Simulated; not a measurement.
# CHGaSi (triplet): PBE, r2SCAN, PBE0 over a scan of the distance Ga2–Si3, cc-pVDZ, part 2 of 3

Gaussian basis; cc-pVDZ, all electrons in the functionals. Earlier steps stand in the parts before.

### 15 r2SCAN, 3.264 Å

File in.yaml:

```yaml
crystal:
  periodic: [false, false, false]
  atoms:
    - {symbol: C, position_ang: [0.000000, -0.307782, 3.017193]}
    - {symbol: Ga, position_ang: [0.000000, -0.332205, 1.100230]}
    - {symbol: Si, position_ang: [0.000000, -0.442857, -2.161893]}
    - {symbol: H, position_ang: [0.000000, 1.082844, -1.955530]}
basis:
  gaussian: {orbitals: cc-pVDZ}
magnetization: {spin_polarized: true, initial_magnetization: 2}
hamiltonian: {xc: {name: r2SCAN}}
output: {forces: true}
```

The run is started by

```bash
dft run in.yaml --threads 1 --pin off --events-out ev --progress --plain --max-ram 2393MiB
```

Output:

```text
Functional definition: r2SCAN
  name "r2SCAN"
  cite "Furness, Kaplan, Ning, Perdew & Sun, J. Phys. Chem. Lett. 11, 8208 (2020) doi:10.1021/acs.jpclett.0c02405"
  cite "Furness, Kaplan, Ning, Perdew & Sun, J. Phys. Chem. Lett. 11, 9248 (2020) doi:10.1021/acs.jpclett.0c03077"
  parent r2scan
  parameter k0 = 0.174
  parameter k1 = 0.065
  parameter a1 = 4.9479
  exchange = r2scan_x(k0 = k0, k1 = k1, a1 = a1)
  correlation = r2scan_c
854 factors; their error is unknown
mean field evaluation 1: about -61282.7321 eV, gradient 4.2e1 eV
mean field evaluation 2: about -61113.0305 eV, gradient 9.3e1 eV
mean field evaluation 4: about -61270.6085 eV, gradient 4.2e1 eV
mean field evaluation 8: about -61298.2476 eV, gradient 4.2e0 eV
mean field evaluation 16: about -61298.4843 eV, gradient 1.0e-2 eV
mean field evaluation 32: about -61298.4960 eV, gradient 5.2e-1 eV
mean field evaluation 64: about -61298.3921 eV, gradient 1.2e-2 eV
mean field evaluation 96: about -61298.4843 eV, gradient 3.3e-4 eV
mean field evaluation 128: about -61298.4826 eV, gradient 2.1e-1 eV
mean field evaluation 160: about -61297.9236 eV, gradient 1.3e-4 eV
mean field evaluation 192: about -61297.9843 eV, gradient 1.8e-5 eV
mean field evaluation 224: about -61297.9570 eV, gradient 1.7e0 eV
mean field -61298.50144609 eV, -2252.6783785271 hartree, gradient 5.6e-6 eV, S^2 2.774626; 18 other end points of the search recorded, 0 dependent functions left out
the calculation of the forces begins
reference -61298.50145925 eV, -2252.6783790108 hartree; 27, 25 occupied and 37, 39 virtual orbitals, 854 factors
WARN: the results are in doubt because the forces break the atoms' symmetry
Total energy: -61298.50145925 eV, -2252.6783790108 hartree
Atom 0 at     0.000000    -0.307782     3.017193 Å, force     0.071775     0.006937     0.697495 eV/Å
Atom 1 at     0.000000    -0.332205     1.100230 Å, force    -0.114074    -0.076318    -1.742606 eV/Å
Atom 2 at     0.000000    -0.442857    -2.161893 Å, force     0.040380    -0.054342     1.103374 eV/Å
Atom 3 at     0.000000     1.082844    -1.955530 Å, force     0.001919     0.123723    -0.058263 eV/Å
Dipole moment:     0.011111     0.043492    -0.251231 e Å
In doubt: the forces break the atoms' symmetry
```

Run time: 1.7 min. Hardware: 1 thread of Arm Neoverse V2, shared host.

From the report: ⟨S²⟩ of the determinant 2.775 (pure triplet: 2.00). The determinant is far from a pure spin state, so its energy mixes those of several spin states (harmless only where they are near-degenerate, as at dissociation). The program marks this result as in doubt; its last lines say why.

### 16 r2SCAN, 3.680 Å

File in.yaml:

```yaml
crystal:
  periodic: [false, false, false]
  atoms:
    - {symbol: C, position_ang: [0.000000, -0.300731, 3.225074]}
    - {symbol: Ga, position_ang: [0.000000, -0.325154, 1.308111]}
    - {symbol: Si, position_ang: [0.000000, -0.449908, -2.369774]}
    - {symbol: H, position_ang: [0.000000, 1.075793, -2.163411]}
basis:
  gaussian: {orbitals: cc-pVDZ}
magnetization: {spin_polarized: true, initial_magnetization: 2}
hamiltonian: {xc: {name: r2SCAN}}
output: {forces: true}
```

The command is unchanged.

Output:

```text
Functional definition: r2SCAN
  name "r2SCAN"
  cite "Furness, Kaplan, Ning, Perdew & Sun, J. Phys. Chem. Lett. 11, 8208 (2020) doi:10.1021/acs.jpclett.0c02405"
  cite "Furness, Kaplan, Ning, Perdew & Sun, J. Phys. Chem. Lett. 11, 9248 (2020) doi:10.1021/acs.jpclett.0c03077"
  parent r2scan
  parameter k0 = 0.174
  parameter k1 = 0.065
  parameter a1 = 4.9479
  exchange = r2scan_x(k0 = k0, k1 = k1, a1 = a1)
  correlation = r2scan_c
854 factors; their error is unknown
mean field evaluation 1: about -61281.4664 eV, gradient 4.3e1 eV
mean field evaluation 2: about -61113.2897 eV, gradient 8.7e1 eV
mean field evaluation 4: about -61246.0982 eV, gradient 5.2e1 eV
mean field evaluation 8: about -61297.8434 eV, gradient 1.8e0 eV
mean field evaluation 16: about -61298.1527 eV, gradient 2.6e-5 eV
mean field evaluation 32: about -61298.1663 eV, gradient 2.8e-5 eV
mean field evaluation 64: about -61298.1043 eV, gradient 1.5e0 eV
mean field evaluation 96: about -61298.0049 eV, gradient 2.3e0 eV
mean field evaluation 128: about -61298.1271 eV, gradient 3.9e-1 eV
mean field evaluation 160: about -61297.5791 eV, gradient 3.7e-1 eV
mean field -61298.16625757 eV, -2252.6660605763 hartree, gradient 2.4e-7 eV, S^2 2.876870; 14 other end points of the search recorded, 0 dependent functions left out
the calculation of the forces begins
reference -61298.16627123 eV, -2252.6660610781 hartree; 27, 25 occupied and 37, 39 virtual orbitals, 854 factors
WARN: the results are in doubt because the forces break the atoms' symmetry
Total energy: -61298.16627123 eV, -2252.6660610781 hartree
Atom 0 at     0.000000    -0.300731     3.225074 Å, force     0.039429     0.010147     0.953547 eV/Å
Atom 1 at     0.000000    -0.325154     1.308111 Å, force    -0.060039    -0.042035    -1.522519 eV/Å
Atom 2 at     0.000000    -0.449908    -2.369774 Å, force     0.019556    -0.074414     0.587456 eV/Å
Atom 3 at     0.000000     1.075793    -2.163411 Å, force     0.001054     0.106303    -0.018484 eV/Å
Dipole moment:     0.014909     0.049242    -0.225676 e Å
In doubt: the forces break the atoms' symmetry
```

Wall time 99 s (1 thread of Arm Neoverse V2, shared host).

From the report: ⟨S²⟩ of the determinant 2.877 (pure triplet: 2.00). The determinant is far from a pure spin state, so its energy mixes those of several spin states (harmless only where they are near-degenerate, as at dissociation). Mind the lines of doubt at the end of the log.

### 17 r2SCAN, 4.374 Å

File in.yaml:

```yaml
crystal:
  periodic: [false, false, false]
  atoms:
    - {symbol: C, position_ang: [0.000000, -0.288968, 3.571874]}
    - {symbol: Ga, position_ang: [0.000000, -0.313391, 1.654911]}
    - {symbol: Si, position_ang: [0.000000, -0.461671, -2.716574]}
    - {symbol: H, position_ang: [0.000000, 1.064030, -2.510211]}
basis:
  gaussian: {orbitals: cc-pVDZ}
magnetization: {spin_polarized: true, initial_magnetization: 2}
hamiltonian: {xc: {name: r2SCAN}}
output: {forces: true}
```

Same command.

Output:

```text
Functional definition: r2SCAN
  name "r2SCAN"
  cite "Furness, Kaplan, Ning, Perdew & Sun, J. Phys. Chem. Lett. 11, 8208 (2020) doi:10.1021/acs.jpclett.0c02405"
  cite "Furness, Kaplan, Ning, Perdew & Sun, J. Phys. Chem. Lett. 11, 9248 (2020) doi:10.1021/acs.jpclett.0c03077"
  parent r2scan
  parameter k0 = 0.174
  parameter k1 = 0.065
  parameter a1 = 4.9479
  exchange = r2scan_x(k0 = k0, k1 = k1, a1 = a1)
  correlation = r2scan_c
854 factors; their error is unknown
mean field evaluation 1: about -61279.9890 eV, gradient 4.3e1 eV
mean field evaluation 2: about -61103.5885 eV, gradient 8.7e1 eV
mean field evaluation 4: about -61235.3345 eV, gradient 4.8e1 eV
mean field evaluation 8: about -61297.9558 eV, gradient 3.8e-1 eV
mean field evaluation 16: about -61297.9387 eV, gradient 2.1e-3 eV
mean field evaluation 32: about -61297.9453 eV, gradient 6.3e-3 eV
mean field evaluation 64: about -61297.9593 eV, gradient 4.0e-1 eV
mean field evaluation 96: about -61279.9890 eV, gradient 4.3e1 eV
mean field evaluation 128: about -61297.9387 eV, gradient 1.1e-6 eV
mean field evaluation 160: about -61292.2082 eV, gradient 1.3e1 eV
mean field evaluation 192: about -61296.9332 eV, gradient 3.1e0 eV
mean field -61297.94529868 eV, -2252.6579404868 hartree, gradient 6.7e-9 eV, S^2 2.981008; 15 other end points of the search recorded, 0 dependent functions left out
the calculation of the forces begins
reference -61297.94531312 eV, -2252.6579410174 hartree; 27, 25 occupied and 37, 39 virtual orbitals, 854 factors
WARN: the results are in doubt because the forces break the atoms' symmetry
Total energy: -61297.94531312 eV, -2252.6579410174 hartree
Atom 0 at     0.000000    -0.288968     3.571874 Å, force     0.013184     0.013935     1.136186 eV/Å
Atom 1 at     0.000000    -0.313391     1.654911 Å, force    -0.018982    -0.020471    -1.291513 eV/Å
Atom 2 at     0.000000    -0.461671    -2.716574 Å, force     0.005445    -0.087898     0.146865 eV/Å
Atom 3 at     0.000000     1.064030    -2.510211 Å, force     0.000352     0.094434     0.008462 eV/Å
Dipole moment:     0.012172     0.049836    -0.243812 e Å
In doubt: the forces break the atoms' symmetry
```

Run time: 1.7 min. Hardware: 1 thread of Arm Neoverse V2, shared host.

From the report: ⟨S²⟩ of the determinant 2.981 (pure triplet: 2.00). The determinant is far from a pure spin state, so its energy mixes those of several spin states (harmless only where they are near-degenerate, as at dissociation). The program marks this result as in doubt; its last lines say why.

From 3.680 Å: +5.1 kcal/mol.

### 18 PBE0, 1.902 Å

File in.yaml:

```yaml
crystal:
  periodic: [false, false, false]
  atoms:
    - {symbol: C, position_ang: [0.000000, 0.024827, 2.206349]}
    - {symbol: Ga, position_ang: [0.000000, 0.000404, 0.289386]}
    - {symbol: Si, position_ang: [0.000000, -0.064075, -1.611521]}
    - {symbol: H, position_ang: [0.000000, 1.461626, -1.405158]}
basis:
  gaussian: {orbitals: cc-pVDZ}
magnetization: {spin_polarized: true, initial_magnetization: 2}
hamiltonian: {xc: {name: PBE0}}
output: {orbitals: {seedname: orbitals}}
```

The command is unchanged.

Output, cut to the lines that bear on the results:

```text
Functional definition: PBE0
  name "PBE0"
  cite "Adamo & Barone, J. Chem. Phys. 110, 6158 (1999) doi:10.1063/1.478522"
  cite "Perdew, Burke & Ernzerhof, Phys. Rev. Lett. 77, 3865 (1996) doi:10.1103/PhysRevLett.77.3865"
  parent pbe
[...]
685 factors; integrals over basis functions are off by at most 1.1e-3 eV
[...]
mean field -61288.08996035 eV, -2252.2957634833 hartree, gradient 4.4e-5 eV, S^2 2.780191; 9 other end points of the search recorded, 0 dependent functions left out
reference -61288.08998459 eV, -2252.2957643741 hartree; 27, 25 occupied and 37, 39 virtual orbitals, 685 factors
Total energy: -61288.08998459 eV, -2252.2957643741 hartree
```

Run time: 24 s. Hardware: 1 thread of Arm Neoverse V2, shared host.

From the report: ⟨S²⟩ of the determinant 2.780 (pure triplet: 2.00). The determinant is far from a pure spin state, so its energy mixes those of several spin states (harmless only where they are near-degenerate, as at dissociation).

### 19 PBE0, 2.136 Å

File in.yaml:

```yaml
crystal:
  periodic: [false, false, false]
  atoms:
    - {symbol: C, position_ang: [0.000000, 0.026909, 2.267742]}
    - {symbol: Ga, position_ang: [0.000000, 0.002486, 0.350779]}
    - {symbol: Si, position_ang: [0.000000, -0.069925, -1.783994]}
    - {symbol: H, position_ang: [0.000000, 1.455776, -1.577631]}
basis:
  gaussian: {orbitals: cc-pVDZ}
magnetization: {spin_polarized: true, initial_magnetization: 2}
hamiltonian: {xc: {name: PBE0}}
output: {orbitals: {seedname: orbitals}}
```

The command is unchanged.

Output, cut to the lines that bear on the results:

```text
Functional definition: PBE0
  name "PBE0"
  cite "Adamo & Barone, J. Chem. Phys. 110, 6158 (1999) doi:10.1063/1.478522"
  cite "Perdew, Burke & Ernzerhof, Phys. Rev. Lett. 77, 3865 (1996) doi:10.1103/PhysRevLett.77.3865"
  parent pbe
[...]
685 factors; integrals over basis functions are off by at most 1.2e-3 eV
[...]
mean field -61289.44551751 eV, -2252.3455792904 hartree, gradient 2.3e-6 eV, S^2 2.820755; 11 other end points of the search recorded, 0 dependent functions left out
reference -61289.44554220 eV, -2252.3455801976 hartree; 27, 25 occupied and 37, 39 virtual orbitals, 685 factors
Total energy: -61289.44554220 eV, -2252.3455801976 hartree
```

Wall time 29 s (1 thread of Arm Neoverse V2, shared host).

From the report: ⟨S²⟩ of the determinant 2.821 (pure triplet: 2.00). The determinant is far from a pure spin state, so its energy mixes those of several spin states (harmless only where they are near-degenerate, as at dissociation).

### 20 PBE0, 2.325 Å

File in.yaml:

```yaml
crystal:
  periodic: [false, false, false]
  atoms:
    - {symbol: C, position_ang: [0.000000, 0.028596, 2.317470]}
    - {symbol: Ga, position_ang: [0.000000, 0.004173, 0.400507]}
    - {symbol: Si, position_ang: [0.000000, -0.074664, -1.923698]}
    - {symbol: H, position_ang: [0.000000, 1.451037, -1.717335]}
basis:
  gaussian: {orbitals: cc-pVDZ}
magnetization: {spin_polarized: true, initial_magnetization: 2}
hamiltonian: {xc: {name: PBE0}}
output: {forces: true, orbitals: {seedname: orbitals}}
```

Launched as before.

Output:

```text
Functional definition: PBE0
  name "PBE0"
  cite "Adamo & Barone, J. Chem. Phys. 110, 6158 (1999) doi:10.1063/1.478522"
  cite "Perdew, Burke & Ernzerhof, Phys. Rev. Lett. 77, 3865 (1996) doi:10.1103/PhysRevLett.77.3865"
  parent pbe
  parameter a = 0.25
  parameter kappa = 0.804
  parameter beta = 0.06672455060314922
  exchange = (1 - a)*pbe_x(kappa = kappa, mu = beta*pi^2/3) + a*exact_x
  correlation = pbe_c(beta = beta)
685 factors; integrals over basis functions are off by at most 1.2e-3 eV
mean field evaluation 1: about -61285.1972 eV, gradient 2.3e1 eV
mean field evaluation 2: about -61239.6358 eV, gradient 6.3e1 eV
mean field evaluation 4: about -61289.0205 eV, gradient 4.5e0 eV
mean field evaluation 8: about -61289.2319 eV, gradient 1.0e0 eV
mean field evaluation 16: about -61289.2458 eV, gradient 1.6e-2 eV
mean field evaluation 32: about -61289.2443 eV, gradient 5.5e-1 eV
mean field evaluation 64: about -61289.6845 eV, gradient 4.4e-4 eV
mean field evaluation 96: about -61289.1474 eV, gradient 2.5e0 eV
mean field evaluation 128: about -61288.9012 eV, gradient 1.2e-2 eV
mean field evaluation 160: about -61288.4406 eV, gradient 5.6e0 eV
mean field -61289.68448310 eV, -2252.3543611136 hartree, gradient 2.3e-6 eV, S^2 2.843844; 11 other end points of the search recorded, 0 dependent functions left out
the calculation of the forces begins
reference -61289.68450803 eV, -2252.3543620299 hartree; 27, 25 occupied and 37, 39 virtual orbitals, 685 factors
Total energy: -61289.68450803 eV, -2252.3543620299 hartree
Atom 0 at     0.000000     0.028596     2.317470 Å, force     0.000000     0.000466     0.127863 eV/Å
Atom 1 at     0.000000     0.004173     0.400507 Å, force    -0.000000    -0.007095    -0.008564 eV/Å
Atom 2 at     0.000000    -0.074664    -1.923698 Å, force     0.000000    -0.211467    -0.131073 eV/Å
Atom 3 at     0.000000     1.451037    -1.717335 Å, force    -0.000000     0.218096     0.011774 eV/Å
Dipole moment:    -0.000000     0.015247    -0.039517 e Å
```

It took 34 s on 1 thread of Arm Neoverse V2, shared host.

From the report: ⟨S²⟩ of the determinant 2.844 (pure triplet: 2.00). The determinant is far from a pure spin state, so its energy mixes those of several spin states (harmless only where they are near-degenerate, as at dissociation).

### 21 PBE0, 2.524 Å

File in.yaml:

```yaml
crystal:
  periodic: [false, false, false]
  atoms:
    - {symbol: C, position_ang: [0.000000, 0.030362, 2.369538]}
    - {symbol: Ga, position_ang: [0.000000, 0.005939, 0.452575]}
    - {symbol: Si, position_ang: [0.000000, -0.079626, -2.069974]}
    - {symbol: H, position_ang: [0.000000, 1.446075, -1.863611]}
basis:
  gaussian: {orbitals: cc-pVDZ}
magnetization: {spin_polarized: true, initial_magnetization: 2}
hamiltonian: {xc: {name: PBE0}}
output: {orbitals: {seedname: orbitals}}
```

Launched as before.

Output, cut to the lines that bear on the results:

```text
Functional definition: PBE0
  name "PBE0"
  cite "Adamo & Barone, J. Chem. Phys. 110, 6158 (1999) doi:10.1063/1.478522"
  cite "Perdew, Burke & Ernzerhof, Phys. Rev. Lett. 77, 3865 (1996) doi:10.1103/PhysRevLett.77.3865"
  parent pbe
[...]
686 factors; integrals over basis functions are off by at most 1.2e-3 eV
[...]
mean field -61289.57169597 eV, -2252.3502162629 hartree, gradient 1.3e-5 eV, S^2 2.868921; 10 other end points of the search recorded, 0 dependent functions left out
reference -61289.57172112 eV, -2252.3502171873 hartree; 27, 25 occupied and 37, 39 virtual orbitals, 686 factors
Total energy: -61289.57172112 eV, -2252.3502171873 hartree
```

It took 31 s on 1 thread of Arm Neoverse V2, shared host.

From the report: ⟨S²⟩ of the determinant 2.869 (pure triplet: 2.00). The determinant is far from a pure spin state, so its energy mixes those of several spin states (harmless only where they are near-degenerate, as at dissociation).

### 22 PBE0, 2.772 Å

File in.yaml:

```yaml
crystal:
  periodic: [false, false, false]
  atoms:
    - {symbol: C, position_ang: [0.000000, -0.316122, 2.771335]}
    - {symbol: Ga, position_ang: [0.000000, -0.340545, 0.854372]}
    - {symbol: Si, position_ang: [0.000000, -0.434517, -1.916035]}
    - {symbol: H, position_ang: [0.000000, 1.091184, -1.709672]}
basis:
  gaussian: {orbitals: cc-pVDZ}
magnetization: {spin_polarized: true, initial_magnetization: 2}
hamiltonian: {xc: {name: PBE0}}
output: {orbitals: {seedname: orbitals}}
```

The command is unchanged.

Output, cut to the lines that bear on the results:

```text
Functional definition: PBE0
  name "PBE0"
  cite "Adamo & Barone, J. Chem. Phys. 110, 6158 (1999) doi:10.1063/1.478522"
  cite "Perdew, Burke & Ernzerhof, Phys. Rev. Lett. 77, 3865 (1996) doi:10.1103/PhysRevLett.77.3865"
  parent pbe
[...]
686 factors; integrals over basis functions are off by at most 1.3e-3 eV
[...]
mean field -61289.24376699 eV, -2252.3381650952 hartree, gradient 2.1e-6 eV, S^2 2.907720; 14 other end points of the search recorded, 0 dependent functions left out
reference -61289.24379247 eV, -2252.3381660319 hartree; 27, 25 occupied and 37, 39 virtual orbitals, 686 factors
Total energy: -61289.24379247 eV, -2252.3381660319 hartree
```

It took 36 s on 1 thread of Arm Neoverse V2, shared host.

From the report: ⟨S²⟩ of the determinant 2.908 (pure triplet: 2.00). The determinant is far from a pure spin state, so its energy mixes those of several spin states (harmless only where they are near-degenerate, as at dissociation).

### 23 PBE0, 3.264 Å

File in.yaml:

```yaml
crystal:
  periodic: [false, false, false]
  atoms:
    - {symbol: C, position_ang: [0.000000, -0.307782, 3.017193]}
    - {symbol: Ga, position_ang: [0.000000, -0.332205, 1.100230]}
    - {symbol: Si, position_ang: [0.000000, -0.442857, -2.161893]}
    - {symbol: H, position_ang: [0.000000, 1.082844, -1.955530]}
basis:
  gaussian: {orbitals: cc-pVDZ}
magnetization: {spin_polarized: true, initial_magnetization: 2}
hamiltonian: {xc: {name: PBE0}}
output: {forces: true, orbitals: {seedname: orbitals}}
```

Same command.

Output:

```text
Functional definition: PBE0
  name "PBE0"
  cite "Adamo & Barone, J. Chem. Phys. 110, 6158 (1999) doi:10.1063/1.478522"
  cite "Perdew, Burke & Ernzerhof, Phys. Rev. Lett. 77, 3865 (1996) doi:10.1103/PhysRevLett.77.3865"
  parent pbe
  parameter a = 0.25
  parameter kappa = 0.804
  parameter beta = 0.06672455060314922
  exchange = (1 - a)*pbe_x(kappa = kappa, mu = beta*pi^2/3) + a*exact_x
  correlation = pbe_c(beta = beta)
686 factors; integrals over basis functions are off by at most 1.3e-3 eV
mean field evaluation 1: about -61275.8102 eV, gradient 3.7e1 eV
mean field evaluation 2: about -61130.9397 eV, gradient 8.3e1 eV
mean field evaluation 4: about -61265.1459 eV, gradient 3.9e1 eV
mean field evaluation 8: about -61288.3072 eV, gradient 4.2e0 eV
mean field evaluation 16: about -61288.6406 eV, gradient 3.1e-2 eV
mean field evaluation 32: about -61288.6414 eV, gradient 4.2e-1 eV
mean field evaluation 64: about -61288.5985 eV, gradient 7.6e-2 eV
mean field evaluation 96: about -61288.4848 eV, gradient 8.2e-1 eV
mean field evaluation 128: about -61286.0850 eV, gradient 9.6e0 eV
mean field evaluation 160: about -61288.4461 eV, gradient 1.3e0 eV
mean field evaluation 192: about -61288.0802 eV, gradient 8.9e-2 eV
mean field -61288.64874057 eV, -2252.3162982778 hartree, gradient 1.3e-7 eV, S^2 2.826594; 14 other end points of the search recorded, 0 dependent functions left out
the calculation of the forces begins
reference -61288.64876783 eV, -2252.3162992795 hartree; 27, 25 occupied and 37, 39 virtual orbitals, 686 factors
WARN: the results are in doubt because the forces break the atoms' symmetry
Total energy: -61288.64876783 eV, -2252.3162992795 hartree
Atom 0 at     0.000000    -0.307782     3.017193 Å, force     0.063203     0.009135     0.858515 eV/Å
Atom 1 at     0.000000    -0.332205     1.100230 Å, force    -0.100450    -0.065181    -1.753935 eV/Å
Atom 2 at     0.000000    -0.442857    -2.161893 Å, force     0.035558    -0.081351     0.933992 eV/Å
Atom 3 at     0.000000     1.082844    -1.955530 Å, force     0.001690     0.137397    -0.038572 eV/Å
Dipole moment:     0.026403     0.038624    -0.236079 e Å
In doubt: the forces break the atoms' symmetry
```

Run time: 34 s. Hardware: 1 thread of Arm Neoverse V2, shared host.

From the report: ⟨S²⟩ of the determinant 2.827 (pure triplet: 2.00). The determinant is far from a pure spin state, so its energy mixes those of several spin states (harmless only where they are near-degenerate, as at dissociation). The program marks this result as in doubt; its last lines say why.

(Part 2 of 3 ends here.)
